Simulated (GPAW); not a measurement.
Here is a GPAW 26.7.0 calculation.

File run.py:

```python
from ase import Atoms
from ase.eos import EquationOfState
from ase.io import Trajectory
from ase.units import GPa
from gpaw import GPAW, PW

atoms = Atoms(['Gd', 'O'],
              cell=[[0.0, 2.7, 2.7],
                    [2.7, 0.0, 2.7],
                    [2.7, 2.7, 0.0]],
              scaled_positions=[[0.0, 0.0, 0.0],
                                [0.75, 0.75, 0.75]],
              pbc=True)
atoms.set_initial_magnetic_moments([7.0, 0.0])

traj = Trajectory('eos.traj', 'w')
volumes, energies = [], []
for x in [0.94, 0.96, 0.98, 1.0, 1.02, 1.04, 1.06]:
    a = atoms.copy()
    a.set_cell(atoms.cell * x**(1 / 3), scale_atoms=True)
    calc = GPAW(mode=PW(800),
                xc='PBE',
                kpts={'size': (7, 7, 7), 'gamma': True},
                occupations={'name': 'fermi-dirac', 'width': 0.05},
                nbands=25,
                convergence={'density': 1e-05, 'energy': 1e-05},
                maxiter=150,
                txt=f'eos-{x:.2f}.txt')
    a.calc = calc
    energies.append(a.get_potential_energy(force_consistent=True))
    volumes.append(a.get_volume())
    p = -a.get_stress()[:3].mean() / GPa
    calc.write(f'eos-{x:.2f}.gpw')
    traj.write(a)
    print(f'{x:.2f} {volumes[-1]:10.4f} A^3 {energies[-1]:14.6f} eV {p:9.3f} GPa', flush=True)

v0, e0, B = EquationOfState(volumes, energies, eos='birchmurnaghan').fit()
print(f'V0 = {v0:.4f} A^3, E0 = {e0:.6f} eV, B0 = {B / GPa:.2f} GPa')
```

Potentials or basis: GPAW PAW data sets (gpaw-data 1.2.1), pw.

Launch:

```bash
$ OMP_NUM_THREADS=1 python run.py
```

Problem. Predict the equilibrium volume.

Solution. 19.60 Å³/atom.

Problem. What does it give for the bulk modulus?

Solution. 96 GPa.

Problem. What does it give for the pressure derivative of the bulk modulus?

Solution. 4.3.

Energy against volume, from the lowest point:
| volume (Å³/atom) | energy (meV/atom) |
| --- | --- |
| 18.502 | 20.24 |
| 18.896 | 7.97 |
| 19.289 | 1.39 |
| 19.683 | 0.00 |
| 20.077 | 3.30 |
| 20.470 | 10.76 |
| 20.864 | 21.96 |

Caveat: one-centre terms of the f shell are cut off; without U or exact exchange the f levels are misplaced, which can close gaps and shift moments and volumes. The state reached can hang on the start; a lower one may exist.

Run time: the PBE equation of state behind this (2 atoms in its input) took 8.1 min of wall time on one thread of Arm Neoverse V2. The host was shared with other jobs, which can slow a run.
